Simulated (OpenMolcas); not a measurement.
# Os⁵⁺ among point charges: CASSCF and CASPT2 levels and susceptibility

Aim: the splitting of the states of Os⁵⁺ in the field of 5 point charges, its lowest levels with spin-orbit coupling and its magnetic susceptibility.

Program: OpenMolcas 26.06. Level of theory: state-averaged CASSCF and CASPT2, spin-orbit coupling by RASSI with atomic mean-field integrals. These are calculated values, not measurements, unless marked.

## (1) What is computed

- Species: Os⁵⁺ (osmium, Z = 76, 71 electrons)
- Basis: ANO-RCC-VTZP [8s7p5d3f2g1h], 104 functions
- Scalar Hamiltonian: DKH2, point nucleus
- Inactive shells: 1s 2s 2p 3s 3p 3d 4s 4p 4d 4f 5s 5p
- Active space: 3 electrons in 5 orbitals (5d)
- Some configurations of this space: 5d3
- Orbitals: optimised for each spin and parity, averaged over all roots

Outer shells as boxes (Hund's rule):

5d3
```
5d [↑ ][↑ ][↑ ][  ][  ]
```

The ion sits among 5 point charges of -2 e arranged as a square pyramid (C4v), 2.03 Å from the ion, with the axial distance 1.847 Å.

Each step is its own input file, run in one work folder so that later steps find the files of earlier ones. Labels, J, g values, rates, χT and fits are worked out afterwards by a script from the matrices that RASSI stores.

## (2) Basis and integrals

Contents of a.inp:

```
&GATEWAY
Coord
1

Os 0.0 0.0 0.0
Basis=ANO-RCC-VTZP
Group=NoSym
NoMove
AngMom=0.0 0.0 0.0
AMFI
XField
5 Angstrom 0
2.030000 0.000000 0.000000 -2.000000
0.000000 2.030000 0.000000 -2.000000
-2.030000 0.000000 0.000000 -2.000000
0.000000 -2.030000 0.000000 -2.000000
0.000000 0.000000 1.847300 -2.000000
&SEWARD
```

Started as:

```console
OMP_NUM_THREADS=1 MOLCAS_MEM=1689 MOLCAS_PROJECT=a pymolcas a.inp > a.log
```

Output:

```text
Basis set label: OS.ANO-RCC...8S7P5D3F2G1H.

      Electronic valence basis set:
      ------------------
      Associated Effective Charge  76.000000 au
      Associated Actual Charge     76.000000 au
      Nuclear Model: Point charge

      Shell  nPrim  nBasis  Cartesian Spherical Contaminant
         s      24       8        X
         p      21       7        X
         d      15       5                 X
         f      11       3                 X
         g       4       2                 X
         h       2       1                 X
                  Relativistic Douglas-Kroll-Hess integrals:
                    - DKH order of Hamiltonian: 2
                    - DKH order of Properties : 0
                  Atomic mean-field integrals
```

## (3) Reference wave functions, quartets, 10 roots

Contents of a.inp:

```
&RASSCF
FileOrb=start.orb
Symmetry=1
Spin=4
nActEl=3 0 0
Inactive=34
Ras2=5
CIRoot=10 10 1
SDav=10
CIMx=300
Iter=120 100
PrWF=0.3
OrbListing=Nothing
MaxOrb=0
>>> COPY $Project.JobIph JOB001
```

start.orb holds the contracted functions of the basis, ordered by shell, or the orbitals of the step before.

Output, cut to the lines that bear on the results:

```text
[...]
      Number of active orbitals                  5
[...]
      Spin quantum number                      1.5
[...]
      Active orbitals                            5
[...]
      Number of CSFs                            10
      Number of root(s) required                10
[...]
      Convergence after 10 iterations
[...]
      Natural orbitals and occupation numbers for root  1
      sym 1:   1.000000   1.000000  -0.000000   1.000000   0.000000
      Natural orbitals and occupation numbers for root  2
      sym 1:   0.934543   0.934543   1.000000   0.065457   0.065457
      Natural orbitals and occupation numbers for root  3
      sym 1:   1.000000   0.065457   0.934543   0.934543   0.065457
::    RASSCF root number  1 Total energy: -17245.65462627
::    RASSCF root number  2 Total energy: -17245.64165506
::    RASSCF root number  3 Total energy: -17245.64165506
[...]
::    RASSCF root number  7 Total energy: -17245.60444023
::    RASSCF root number  8 Total energy: -17245.55825610
::    RASSCF root number  9 Total energy: -17245.53730670
::    RASSCF root number 10 Total energy: -17245.53730670
```

## (4) Reference wave functions, doublets, 40 roots

Contents of a.inp:

```
&RASSCF
FileOrb=start.orb
Symmetry=1
Spin=2
nActEl=3 0 0
Inactive=34
Ras2=5
CIRoot=40 40 1
SDav=40
CIMx=300
Iter=120 100
PrWF=0.3
OrbListing=Nothing
MaxOrb=0
>>> COPY $Project.JobIph JOB002
```

Started as:

```console
OMP_NUM_THREADS=1 MOLCAS_MEM=1689 MOLCAS_PROJECT=a pymolcas a.inp > a.log
```

Output, cut to the lines that bear on the results:

```text
[...]
      Number of active orbitals                  5
[...]
      Spin quantum number                      0.5
[...]
      Active orbitals                            5
[...]
      Number of CSFs                            40
      Number of root(s) required                40
[...]
      Convergence after  8 iterations
[...]
      Natural orbitals and occupation numbers for root  1
      sym 1:   0.009801   1.769065   0.185937   0.953305   0.081891
      Natural orbitals and occupation numbers for root  2
      sym 1:   0.009801   1.769065   0.185937   0.953305   0.081891
      Natural orbitals and occupation numbers for root  3
      sym 1:   0.982647   0.982647   0.176522   0.829696   0.028487
::    RASSCF root number  1 Total energy: -17245.58704084
::    RASSCF root number  2 Total energy: -17245.58704084
::    RASSCF root number  3 Total energy: -17245.58054680
[...]
::    RASSCF root number 27 Total energy: -17245.48833523
::    RASSCF root number 28 Total energy: -17245.48833523
::    RASSCF root number 29 Total energy: -17245.48201184
::    RASSCF root number 30 Total energy: -17245.46666348
```

## (5) State interaction with spin-orbit coupling

Contents of a.inp:

```
&RASSI
NrOfJobIphs=2 10 40
1 2 3 4 5 6 7 8 9 10
1 2 3 4 5 6 7 8 9 10 11 12 13 14 15 16 17 18 19 20 21 22 23 24 25 26 27
28 29 30 31 32 33 34 35 36 37 38 39 40
IphNames
JOB001
JOB002
EJob
SpinOrbit
DIPRint=1.0
SOCoupling=1000.0
Subsets=2
Property=9
'ANGMOM' 1 'ANGMOM' 2 'ANGMOM' 3 'MLTPL  1' 1 'MLTPL  1' 2 'MLTPL  1' 3
'AMFI' 1 'AMFI' 2 'AMFI' 3
SOProperty=3
'ANGMOM' 1 'ANGMOM' 2 'ANGMOM' 3
```

Output:

```text
SPIN-FREE ENERGIES:
  (Shifted by EMIN (a.u.) =     -17245.6546262692)

 SF State       Relative EMIN(au)   Rel lowest level(eV)    D:o, cm**(-1)      L_eff

     1             0.0000000000        0.0000000000              0.0000         3.0
     2             0.0129712055        0.3529644830           2846.8505         2.9
     3             0.0129712055        0.3529644830           2846.8505         2.9
     4             0.0191792087        0.5218928545           4209.3497         2.2
     5             0.0385882723        1.0500403829           8469.1468         3.0
     6             0.0501860365        1.3656316245          11014.5619         2.9
     7             0.0501860365        1.3656316245          11014.5619         2.9
    11             0.0675854311        1.8390932691          14833.2876         3.7
    12             0.0675854311        1.8390932691          14833.2876         3.7
    13             0.0740794679        2.0158050132          16258.5639         4.0
    14             0.0747003096        2.0326989777          16394.8229         4.2
    15             0.0747028188        2.0327672556          16395.3736         4.4
    16             0.0841733925        2.2904746949          18473.9243         4.1
    17             0.0841733925        2.2904746949          18473.9243         4.1
    18             0.0862643766        2.3473732700          18932.8422         4.3
    19             0.0898395277        2.4446580892          19717.4972         3.9
    20             0.0898395277        2.4446580892          19717.4972         3.9
    21             0.0903650727        2.4589588957          19832.8410         4.2
    22             0.0913286392        2.4851788755          20044.3194         3.8
    23             0.0920540555        2.5049184588          20203.5299         3.6
     8             0.0963701690        2.6223658920          21150.8073         2.1
    24             0.0991008654        2.6966719248          21750.1259         3.1
    25             0.1109562215        3.0192726004          24352.0758         3.5
    26             0.1109562215        3.0192726004          24352.0758         3.5
     9             0.1173195721        3.1924281898          25748.6698         1.2
    10             0.1173195721        3.1924281898          25748.6698         1.2
    27             0.1233047581        3.3552933986          27062.2663         2.1
    28             0.1245631252        3.3895353119          27338.4460         3.3
    29             0.1260672750        3.4304653140          27668.5687         3.7
    30             0.1333873918        3.6296558377          29275.1486         4.3
    31             0.1333873918        3.6296558377          29275.1486         4.3
    32             0.1348986138        3.6707782842          29606.8235         3.9
    33             0.1348986138        3.6707782842          29606.8235         3.9
    34             0.1369628443        3.7269488578          30059.8698         4.1
    35             0.1525991491        4.1524343867          33491.6420         4.8
    36             0.1660470180        4.5183695428          36443.1081         3.6
    37             0.1662910396        4.5250097080          36496.6646         3.9
    38             0.1662910396        4.5250097080          36496.6646         3.9
    39             0.1726144265        4.6970778317          37884.4876         2.9
    40             0.1879627859        5.1147279676          41253.0632         3.0
Eigenvalues of complex Hamiltonian:
   -----------------------------------
  (Shifted by EMIN (a.u.) =     -17245.6546262692)

 SO State       Relative EMIN(au)   Rel lowest level(eV)    D:o, cm**(-1)     J-value

     1            -0.0425374262        0.0000000000              0.0000         1.0
     2            -0.0425374262        0.0000000000              0.0000         1.0
     3            -0.0328094252        0.2647123915           2135.0494         1.6
     4            -0.0328094252        0.2647123915           2135.0494         1.6
     5            -0.0129259493        0.8057693346           6498.9680         1.9
     6            -0.0129259493        0.8057693346           6498.9680         1.9
     7            -0.0071430738        0.9631293934           7768.1624         2.2
     8            -0.0071430738        0.9631293934           7768.1624         2.2
     9            -0.0038673772        1.0522656394           8487.0947         1.8
    10            -0.0038673772        1.0522656394           8487.0947         1.8
    11             0.0075141344        1.3619723458          10985.0478         3.0
    12             0.0075141344        1.3619723458          10985.0478         3.0
    13             0.0108161058        1.4518235668          11709.7468         2.7
    14             0.0108161058        1.4518235668          11709.7468         2.7
    15             0.0180612955        1.6489752200          13299.8821         2.8
    16             0.0180612955        1.6489752200          13299.8821         2.8
    17             0.0200464706        1.7029945880          13735.5777         2.7
    18             0.0200464706        1.7029945880          13735.5777         2.7
    19             0.0300389650        1.9749042113          15928.6767         2.9
    20             0.0300389650        1.9749042113          15928.6767         2.9
    21             0.0348303452        2.1052843084          16980.2631         3.5
    22             0.0348303452        2.1052843084          16980.2631         3.5
    23             0.0388705437        2.2152237118          17866.9842         3.2
    24             0.0388705437        2.2152237118          17866.9842         3.2
    25             0.0412978111        2.2812730207          18399.7078         3.4
    26             0.0412978111        2.2812730207          18399.7078         3.4
    27             0.0471654639        2.4409399884          19687.5087         2.4
    28             0.0471654639        2.4409399884          19687.5087         2.4
    29             0.0522079609        2.5781533228          20794.2089         3.0
    30             0.0522079609        2.5781533228          20794.2089         3.0
    31             0.0580619168        2.7374475786          22079.0037         2.3
    32             0.0580619168        2.7374475786          22079.0037         2.3
    33             0.0627098987        2.8639256084          23099.1178         3.3
    34             0.0627098987        2.8639256084          23099.1178         3.3
    35             0.0635450557        2.8866513876          23282.4136         2.1
    36             0.0635450557        2.8866513876          23282.4136         2.1
    37             0.0688897288        3.0320873527          24455.4338         2.5
    38             0.0688897288        3.0320873527          24455.4338         2.5
    39             0.0712742191        3.0969726387          24978.7689         3.5
    40             0.0712742191        3.0969726387          24978.7689         3.5
    41             0.0756380531        3.2157186122          25936.5198         3.5
Weights of the five most important spin-orbit-free states for each spin-orbit state.

 SO State  Total energy (au)           Spin-free states, spin, and weights
 -------------------------------------------------------------------------------------------------------
    1        -0.042537       1 1.5  0.2920    3 1.5  0.2179    2 1.5  0.2179    4 1.5  0.0364    5 1.5  0.0335
    2        -0.042537       1 1.5  0.2920    3 1.5  0.2179    2 1.5  0.2179    4 1.5  0.0364    5 1.5  0.0335
    3        -0.032809       1 1.5  0.4440    5 1.5  0.1068    4 1.5  0.0880    3 1.5  0.0780    2 1.5  0.0780
    4        -0.032809       1 1.5  0.4440    5 1.5  0.1068    4 1.5  0.0880    2 1.5  0.0780    3 1.5  0.0780
    5        -0.012926       2 1.5  0.3324    3 1.5  0.3324    1 1.5  0.1264    4 1.5  0.0658    7 1.5  0.0408
    6        -0.012926       2 1.5  0.3324    3 1.5  0.3324    1 1.5  0.1264    4 1.5  0.0658    7 1.5  0.0408
    7        -0.007143       4 1.5  0.2803    1 1.5  0.2354    3 1.5  0.1253    2 1.5  0.1253    7 1.5  0.0638
    8        -0.007143       4 1.5  0.2803    1 1.5  0.2354    3 1.5  0.1253    2 1.5  0.1253    7 1.5  0.0638
    9        -0.003867       4 1.5  0.4363    1 1.5  0.0907    5 1.5  0.0851    6 1.5  0.0657    7 1.5  0.0657
   10        -0.003867       4 1.5  0.4363    1 1.5  0.0907    5 1.5  0.0851    6 1.5  0.0657    7 1.5  0.0657
   11         0.007514       1 1.5  0.3227    2 1.5  0.1680    3 1.5  0.1680    5 1.5  0.0943    4 1.5  0.0586
   12         0.007514       1 1.5  0.3227    2 1.5  0.1680    3 1.5  0.1680    5 1.5  0.0943    4 1.5  0.0586
```

Time for these steps: 23 s (1 thread of Arm Neoverse V1, shared host).

Spin-free states:

```
  state  degeneracy  E (cm-1)  free-ion L (%)
quartet           1         0         F (100)
quartet           2      2847          F (96)
quartet           1      4209          F (54)
quartet           1      8469         F (100)
quartet           2     11015          F (98)
doublet           2     14833          G (34)
doublet           1     16259          G (76)
doublet           1     16395          G (64)
doublet           1     16395          H (59)
doublet           2     18474          G (57)
doublet           1     18933          H (68)
doublet           2     19717          G (46)
doublet           1     19833          H (50)
doublet           1     20044          G (92)
doublet           1     20204          G (74)
quartet           1     21151          P (54)
doublet           1     21750          D (57)
doublet           2     24352          P (38)
quartet           2     25749          P (94)
doublet           1     27062          P (75)
doublet           1     27338          D (61)
doublet           1     27669          D (50)
doublet           2     29275          H (64)
doublet           2     29607          H (47)
```

With spin-orbit coupling:

```
E (cm-1)  Degeneracy  2S+1               g
     0.0           2     4  0.61 1.10 1.10
    2135           2     4  0.85 0.85 1.35
    6499           2     4  0.79 2.89 2.89
    7768           2     4  1.58 3.19 3.19
    8487           2     4  1.19 1.19 1.28
   10985           2     4  0.42 4.07 4.07
   11710           2     4  0.83 3.58 3.58
   13300           2     4  0.90 3.02 3.02
   13736           2     4  1.68 1.68 1.85
   15929           2     4  1.26 1.26 4.44
   16980           2     2  0.48 0.48 1.32
   17867           2     2  2.25 2.25 3.63
   18400           2     2  1.45 1.45 4.76
   19688           2     4  2.44 2.44 7.38
   20794           2     2  1.21 2.57 2.57
   22079           2     2  0.87 0.87 2.81
   23099           2     2  2.01 2.01 2.24
   23282           2     2  1.75 2.08 2.08
   24455           2     2  0.82 0.82 3.13
   24979           2     2  0.23 1.56 1.56
   25937           2     2  1.88 4.21 4.21
   26990           2     2  0.25 3.22 3.22
   27471           2     2  0.13 1.32 1.32
   28193           2     2  0.70 0.70 2.28
```

The table of states holds 24 of 37 computed; the rest, higher up, is left out. Principal g values are given for doublets only; a zero marks a field direction without first-order Zeeman splitting.

Powder χT (cm³ K/mol): 0.09 at 2 K, 0.09 at 5 K, 0.09 at 10 K, 0.09 at 20 K, 0.09 at 50 K, 0.10 at 100 K, 0.10 at 150 K, 0.10 at 200 K, 0.11 at 250 K, 0.11 at 300 K.

Orbitals of the lowest block (energies include the constant potential of the surroundings):

| shell | space | energy (hartree) | mean occupation | ⟨r²⟩ (bohr²) |
| --- | --- | --- | --- | --- |
| 1s | inactive | -2723.4812 | 2.000 | 0.000402 |
| 2s | inactive | -479.7620 | 2.000 | 0.00656 |
| 2p | inactive | -419.5885 | 6.000 | 0.00546 |
| 3s | inactive | -113.7938 | 2.000 | 0.0428 |
| 3p | inactive | -95.6952 | 6.000 | 0.0435 |
| 3d | inactive | -74.5435 | 10.000 | 0.0364 |
| 4s | inactive | -25.0125 | 2.000 | 0.211 |
| 4p | inactive | -18.9352 | 6.000 | 0.238 |
| 4d | inactive | -11.0570 | 10.000 | 0.277 |
| 4f | inactive | -2.2906 | 14.000 | 0.366 |
| 5s | inactive | -3.5791 | 2.000 | 1.14 |
| 5p | inactive | -1.8525 | 6.000 | 1.47 |
| 5d | RAS2 |  | 3.000 | 2.62 |

(Continued in part 2 of 2.)
